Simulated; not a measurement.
# CoCl+ (quartet): one geometry, many settings

Aim: run CoCl+ (quartet) at one geometry under a spread of methods and options, and see what each costs and gives.

Program: an electronic-structure code, Gaussian basis. Level of theory: the settings change from run to run. These are calculated values, not measurements.

18 further runs of the same task are left out: 6 that didn't finish, 12 set aside as unsound or not needed.

### Step 1. The system

The geometry is a PBE0/def2-TZVP stationary point (not a proven minimum) of the parent state, kept for this charge and spin.

2 atoms, charge 1, spin multiplicity 4.

Atoms are counted from 1 here; the program's logs count them from 0.

Bond lengths: Co1–Cl2 2.173 Å.

### Step 2. NEVPT4(SD)(11,7)/6-31G

in.yaml

```yaml
crystal:
  periodic: [false, false, false]
  atoms:
    - {symbol: Co, position_ang: [0.000000, 0.000000, 0.000000]}
    - {symbol: Cl, position_ang: [0.000000, 0.000000, 2.172600]}
basis:
  gaussian: {orbitals: 6-31G, point_charges: [{charge: 0.50, position_ang: [4.426, 0.482, -0.016]}]}
total_charge: 1
magnetization: {spin_polarized: false, initial_magnetization: 3}
correlation: {method: fic_nevpt4_sd, electrons: outside_noble_gas, active_space: {window: {electrons: 11, orbitals: 7}, states: [{multiplicity: 4, weights: [1, 1, 0.5]}]}}
scf: {lower_state_search: off}
```

The run is started by

```console
> dft run in.yaml --threads 1 --pin off --events-out ev --progress --plain --max-ram 2393MiB
```

Output:

```text
Functional definition: HF
  name "HF"
  cite "Fock, Z. Phys. 61, 126 (1930) doi:10.1007/BF01340294"
  parent pbe
  exchange = exact_x
  correlation = 0
these checks for a lower state are left out or cut short: stability, starts, cluster_reference, orbital_swaps, neighbouring_geometries, increment
726 factors; integrals over basis functions are off by at most 1.3e-7 eV
mean field evaluation 1: about -50009.5932 eV, gradient 1.8e2 eV
mean field evaluation 2: about -50009.6888 eV, gradient 1.8e2 eV
mean field evaluation 4: about -50023.5211 eV, gradient 1.5e2 eV
mean field evaluation 8: about -50040.0606 eV, gradient 1.2e2 eV
mean field evaluation 16: about -50078.4665 eV, gradient 6.0e-1 eV
mean field -50079.02335323 eV, -1840.3701634499 hartree, gradient 9.8e-6 eV, S^2 3.750000; 0 other end points of the search recorded, 0 dependent functions left out
reference -50079.02335323 eV, -1840.3701634499 hartree; 23, 20 occupied and 19, 22 virtual orbitals, 726 factors
state -50079.05571016 eV, -1840.3713525451 hartree
state -50079.05569634 eV, -1840.3713520375 hartree
state -50078.96142492 eV, -1840.3678876266 hartree
state -50079.05571016 eV, -1840.3713525451 hartree; corrected -50082.99650931 eV, -1840.5161742430 hartree
state -50079.05569634 eV, -1840.3713520375 hartree; corrected -50082.99649550 eV, -1840.5161737354 hartree
state -50078.96142492 eV, -1840.3678876266 hartree; corrected -50082.90345080 eV, -1840.5127544056 hartree
WARN: 2 active orbitals are nearly empty or full. The corrections depend on them more than the energy does, and are more stable in an active space without them
Total energy: -50082.97789209 eV, -1840.5154900725 hartree
Checks for a lower state left out: stability, starts, cluster_reference, orbital_swaps, neighbouring_geometries, increment
```

It took 24 s on 1 thread of AMD EPYC, shared host.

From the report: 35 determinants; active occupations (of the averaged states) 2.00, 2.00, 1.57, 1.53, 1.45, 1.45, 1.00. The report marks this result as in doubt.

### Step 3. CCSDT(Q)/B on ROHF/6-31G

in.yaml

```yaml
crystal:
  periodic: [false, false, false]
  atoms:
    - {symbol: Co, position_ang: [0.000000, 0.000000, 0.000000]}
    - {symbol: Cl, position_ang: [0.000000, 0.000000, 2.172600]}
basis:
  gaussian: {orbitals: 6-31G}
total_charge: 1
magnetization: {spin_polarized: false, initial_magnetization: 3}
correlation: {method: ccsdt_q_b, electrons: outside_noble_gas}
```

The command is unchanged.

Output (excerpt; [...] marks lines left out):

```text
Functional definition: HF
  name "HF"
  cite "Fock, Z. Phys. 61, 126 (1930) doi:10.1007/BF01340294"
  parent pbe
[...]
726 factors; integrals over basis functions are off by at most 1.3e-7 eV
[...]
mean field -50080.69312752 eV, -1840.4315265232 hartree, gradient 8.3e-6 eV, S^2 3.750000; 21 other end points of the search recorded, 0 dependent functions left out
[...]
determinant -50080.69312752 eV, -1840.4315265232 hartree, with singles and doubles -50084.71331629 eV, -1840.5792657358 hartree
determinant -50080.68438548 eV, -1840.4312052593 hartree, with singles and doubles -50084.71231130 eV, -1840.5792288029 hartree
determinant -50080.66179209 eV, -1840.4303749675 hartree, with singles and doubles -50084.72631773 eV, -1840.5797435297 hartree
determinant -50080.29589474 eV, -1840.4169284879 hartree, with singles and doubles -50084.48382043 eV, -1840.5708319184 hartree
[...]
determinant -50080.66179209 eV, -1840.4303749675 hartree, with singles and doubles -50084.73931626 eV, -1840.5802212169 hartree
determinant -50080.29589474 eV, -1840.4169284879 hartree, with singles and doubles -50084.58687407 eV, -1840.5746190697 hartree
determinant -50080.14423738 eV, -1840.4113551828 hartree, with singles and doubles -50084.44019509 eV, -1840.5692287167 hartree
14 core orbitals not correlated: weight in the atoms' cores, before any rotation towards them, 1.000 or more for the frozen orbitals, at most 0.000 for the correlated occupied ones
reference -50080.66179209 eV, -1840.4303749675 hartree; 9, 6 occupied and 19, 22 virtual orbitals, 726 factors
second order -3.76818376 eV of doubles, -0.02461816 eV of singles
cycle   1  -3.82513609 eV  change   -3.2e-2 eV  update   1.0e-1
[...]
cycle  31  -4.22316793 eV  change   -4.8e-7 eV  update   6.2e-7
perturbative correction 0.00208173 eV, 0.0000765020 hartree
Total energy: -50084.88287829 eV, -1840.5854970243 hartree
```

Run time: 2.2 min. Hardware: 1 thread of AMD EPYC, shared host; peak memory 0.34 GiB.

From the report: correlation -4.2211 eV; T1 0.037; largest double amplitude 0.06.

### Step 4. CCSD on ROHF/STO-3G

in.yaml

```yaml
crystal:
  periodic: [false, false, false]
  atoms:
    - {symbol: Co, position_ang: [0.000000, 0.000000, 0.000000]}
    - {symbol: Cl, position_ang: [0.000000, 0.000000, 2.172600]}
basis:
  gaussian: {orbitals: STO-3G}
total_charge: 1
magnetization: {spin_polarized: false, initial_magnetization: 3}
correlation: {method: ccsd, electrons: valence}
output: {forces: true}
```

Launched as before.

Output (excerpt; [...] marks lines left out):

```text
Functional definition: HF
  name "HF"
  cite "Fock, Z. Phys. 61, 126 (1930) doi:10.1007/BF01340294"
  parent pbe
[...]
244 factors; integrals over basis functions are off by at most 5.8e-4 eV
[...]
a density is far from that of the atoms, so the factors are made again for it
254 factors; integrals over basis functions are off by at most 2.2e-5 eV
[...]
mean field -49544.05574513 eV, -1820.7104664663 hartree, gradient 2.8e-6 eV, S^2 3.750000; 61 other end points of the search recorded, 0 dependent functions left out
[...]
determinant -49544.05574513 eV, -1820.7104664663 hartree, with singles and doubles -49546.21968604 eV, -1820.7899898279 hartree
determinant -49543.98982355 eV, -1820.7080438929 hartree, with singles and doubles -49546.16378245 eV, -1820.7879354092 hartree
determinant -49543.96468692 eV, -1820.7071201388 hartree, with singles and doubles -49546.15014679 eV, -1820.7874343076 hartree
[...]
unrestricted determinant -49548.74553875 eV, -1820.8828132030 hartree, S^2 4.7629
10 core orbitals not correlated: weight in the atoms' cores, before any rotation towards them, 1.000 or more for the frozen orbitals, at most 0.000 for the correlated occupied ones
reference -49543.46998436 eV, -1820.6889401553 hartree; 13, 10 occupied and 4, 7 virtual orbitals, 254 factors
second order -2.57932427 eV of doubles, -0.13955442 eV of singles
cycle   1  -6.69434331 eV  change   -6.5e-8 eV  update   4.6e-6
[...]
cycle  10  -6.69433137 eV  change    3.0e-7 eV  update   1.2e-7
WARN: the results are in doubt because among natural orbitals the method converges to other amplitudes
[...]
Total energy: -49550.16431573 eV, -1820.9349522956 hartree
Atom 0 at     0.000000     0.000000     0.000000 Å, force     0.000000    -0.000000    -0.435289 eV/Å
Atom 1 at     0.000000     0.000000     2.172600 Å, force    -0.000000     0.000000     0.435289 eV/Å
Dipole moment:    -0.000000     0.000000    -0.922647 e Å
In doubt: among natural orbitals the method converges to other amplitudes
```

Wall time 2.7 min (1 thread of AMD EPYC, shared host).

From the report: correlation -6.6943 eV; T1 0.212; largest double amplitude 0.24. Mind the lines of doubt at the end of the log.

### Step 5. NEVPT2(3,5)/def2-SVP

in.yaml

```yaml
crystal:
  periodic: [false, false, false]
  atoms:
    - {symbol: Co, position_ang: [0.000000, 0.000000, 0.000000]}
    - {symbol: Cl, position_ang: [0.000000, 0.000000, 2.172600]}
basis:
  gaussian: {orbitals: def2-SVP}
total_charge: 1
magnetization: {spin_polarized: false, initial_magnetization: 3}
correlation: {method: sc_nevpt2, electrons: outside_noble_gas, active_space: {window: {electrons: 3, orbitals: 5}}}
scf: {lower_state_search: light}
```

The command is unchanged.

Output (excerpt; [...] marks lines left out):

```text
Functional definition: HF
  name "HF"
  cite "Fock, Z. Phys. 61, 126 (1930) doi:10.1007/BF01340294"
  parent pbe
[...]
496 factors; integrals over basis functions are off by at most 9.4e-4 eV
[...]
mean field -50077.92865642 eV, -1840.3299340841 hartree, gradient 2.3e-6 eV, S^2 3.750000; 18 other end points of the search recorded, 0 dependent functions left out
reference -50077.91012051 eV, -1840.3292529023 hartree; 23, 20 occupied and 26, 29 virtual orbitals, 496 factors
state -50078.00784557 eV, -1840.3328442318 hartree
state -50078.00784557 eV, -1840.3328442318 hartree; corrected -50085.13770628 eV, -1840.5948617800 hartree
Total energy: -50085.13770628 eV, -1840.5948617800 hartree
```

It took 2 min on 1 thread of AMD EPYC, shared host.

From the report: 10 determinants; active occupations 1.00, 1.00, 1.00, 0.00, 0.00.

### Step 6. MP2 on UHF/def2-SVP

in.yaml

```yaml
crystal:
  periodic: [false, false, false]
  atoms:
    - {symbol: Co, position_ang: [0.000000, 0.000000, 0.000000]}
    - {symbol: Cl, position_ang: [0.000000, 0.000000, 2.172600]}
basis:
  gaussian: {orbitals: def2-SVP}
total_charge: 1
magnetization: {spin_polarized: true, initial_magnetization: 3}
correlation: {method: mp2, electrons: all}
```

The command is unchanged.

Output (excerpt; [...] marks lines left out):

```text
Functional definition: HF
  name "HF"
  cite "Fock, Z. Phys. 61, 126 (1930) doi:10.1007/BF01340294"
  parent pbe
[...]
496 factors; integrals over basis functions are off by at most 9.4e-4 eV
[...]
mean field -50078.11289069 eV, -1840.3367045686 hartree, gradient 2.0e-6 eV, S^2 3.767799; 16 other end points of the search recorded, 0 dependent functions left out
reference -50078.11289069 eV, -1840.3367045686 hartree; 23, 20 occupied and 26, 29 virtual orbitals, 496 factors
second order -10.78528484 eV of doubles, -0.00000000 eV of singles
Total energy: -50088.89817553 eV, -1840.7330564760 hartree
```

Wall time 27 s (1 thread of AMD EPYC, shared host).

From the report: ⟨S²⟩ of the determinant 3.768 (pure quartet: 3.75).

### Step 7. MP2 on ROHF/6-31G

in.yaml

```yaml
crystal:
  periodic: [false, false, false]
  atoms:
    - {symbol: Co, position_ang: [0.000000, 0.000000, 0.000000]}
    - {symbol: Cl, position_ang: [0.000000, 0.000000, 2.172600]}
basis:
  gaussian: {orbitals: 6-31G, fitting: {mean_field: def2-universal-jkfit}}
total_charge: 1
magnetization: {spin_polarized: false, initial_magnetization: 3}
correlation: {method: mp2, electrons: outside_noble_gas}
scf: {lower_state_search: full}
output: {forces: true}
```

Launched as before.

Output (excerpt; [...] marks lines left out):

```text
Functional definition: HF
  name "HF"
  cite "Fock, Z. Phys. 61, 126 (1930) doi:10.1007/BF01340294"
  parent pbe
[...]
392 factors; integrals over basis functions are off by at most 2.2e-3 eV
[...]
mean field -50080.68935843 eV, -1840.4313880119 hartree, gradient 2.6e-6 eV, S^2 3.750000; 27 other end points of the search recorded, 0 dependent functions left out
[...]
14 core orbitals not correlated: weight in the atoms' cores, before any rotation towards them, 1.000 or more for the frozen orbitals, at most 0.000 for the correlated occupied ones
reference -50080.68935843 eV, -1840.4313880119 hartree; 9, 6 occupied and 19, 22 virtual orbitals, 392 factors
second order -3.72842093 eV of doubles, -0.03079631 eV of singles
[...]
Total energy: -50084.44857568 eV, -1840.5695366976 hartree
Atom 0 at     0.000000     0.000000     0.000000 Å, force     0.000000     0.000000     0.047692 eV/Å
Atom 1 at     0.000000     0.000000     2.172600 Å, force    -0.000000    -0.000000    -0.047692 eV/Å
Dipole moment:     0.000000    -0.000000    -1.756282 e Å
```

Wall time 64 s (1 thread of AMD EPYC, shared host).

### Step 8. BCCD on ROHF/def2-SVP

in.yaml

```yaml
crystal:
  periodic: [false, false, false]
  atoms:
    - {symbol: Co, position_ang: [0.000000, 0.000000, 0.000000]}
    - {symbol: Cl, position_ang: [0.000000, 0.000000, 2.172600]}
basis:
  gaussian: {orbitals: def2-SVP}
total_charge: 1
magnetization: {spin_polarized: false, initial_magnetization: 3}
correlation: {method: bccd, electrons: valence}
accuracy: high
output: {forces: true}
```

The command is unchanged.

Output (excerpt; [...] marks lines left out):

```text
Functional definition: HF
  name "HF"
  cite "Fock, Z. Phys. 61, 126 (1930) doi:10.1007/BF01340294"
  parent pbe
[...]
890 factors; integrals over basis functions are off by at most 4.0e-9 eV
[...]
mean field -50077.92876918 eV, -1840.3299382280 hartree, gradient 2.7e-8 eV, S^2 3.750000; 20 other end points of the search recorded, 0 dependent functions left out
[...]
determinant -50077.92876918 eV, -1840.3299382280 hartree, with singles and doubles -50089.04465094 eV, -1840.7384393482 hartree
determinant -50077.91023314 eV, -1840.3292570412 hartree, with singles and doubles -50089.03329238 eV, -1840.7380219286 hartree
determinant -50077.84488959 eV, -1840.3268557099 hartree, with singles and doubles -50088.98251051 eV, -1840.7361557294 hartree
determinant -50077.56002639 eV, -1840.3163871805 hartree, with singles and doubles -50088.86531119 eV, -1840.7318487340 hartree
[...]
determinant -50077.56002639 eV, -1840.3163871805 hartree, with singles and doubles -50088.90390284 eV, -1840.7332669507 hartree
determinant -50077.32847739 eV, -1840.3078779116 hartree, with singles and doubles -50088.57595353 eV, -1840.7212150362 hartree
10 core orbitals not correlated: weight in the atoms' cores, before any rotation towards them, 1.000 or more for the frozen orbitals, at most 0.000 for the correlated occupied ones
reference -50077.92876918 eV, -1840.3299382280 hartree; 13, 10 occupied and 26, 29 virtual orbitals, 890 factors
second order -10.44138182 eV of doubles, -0.13704871 eV of singles
cycle   1  -11.05389303 eV  change    8.6e-2 eV  update   2.2e-2
[...]
cycle  42  -11.07885171 eV  change   -1.0e-9 eV  update   1.5e-9
[...]
Total energy: -50089.00762089 eV, -1840.7370785189 hartree
Atom 0 at     0.000000     0.000000     0.000000 Å, force     0.000000    -0.000000     1.083128 eV/Å
Atom 1 at     0.000000     0.000000     2.172600 Å, force    -0.000000     0.000000    -1.083128 eV/Å
Dipole moment:    -0.000000     0.000000    -1.593773 e Å
```

Wall time 3.5 min (1 thread of AMD EPYC, shared host); peak memory 0.34 GiB.

From the report: correlation -11.0789 eV; largest double amplitude 0.04.

### Step 9. All runs side by side

 † marks a result that the program doubts.

```
                                                                   level         correlated  functions  energy (eV)     time
NEVPT4(SD)(11,7)/6-31G (mean of several states, beside a point charge) †  outside noble gas         42  -50082.9779     24 s
                                                CCSDT(Q)/B on ROHF/6-31G  outside noble gas         42  -50084.8829  2.2 min
                                                   CCSD on ROHF/STO-3G †            valence         27  -49550.1643  2.7 min
                                                    NEVPT2(3,5)/def2-SVP  outside noble gas         49  -50085.1377    2 min
                                                     MP2 on UHF/def2-SVP                all         49  -50088.8982     27 s
                                                       MP2 on ROHF/6-31G  outside noble gas         42  -50084.4486     64 s
                                                   BCCD on ROHF/def2-SVP            valence         49  -50089.0076  3.5 min
```

### Step 10. Summary of results

| quantity | value |
| --- | --- |
| runs | 7 |
| quickest | NEVPT4(SD)(11,7)/6-31G (mean of several states, beside a point charge) †, 24 s |
| slowest | BCCD on ROHF/def2-SVP, 3.5 min |

**Reading.** Total energies in different bases, with other cores or another treatment of relativity can't be set against each other. BCCD on ROHF/def2-SVP took 9 times as long as NEVPT4(SD)(11,7)/6-31G (mean of several states, beside a point charge) †; the jobs differ in more than the method.
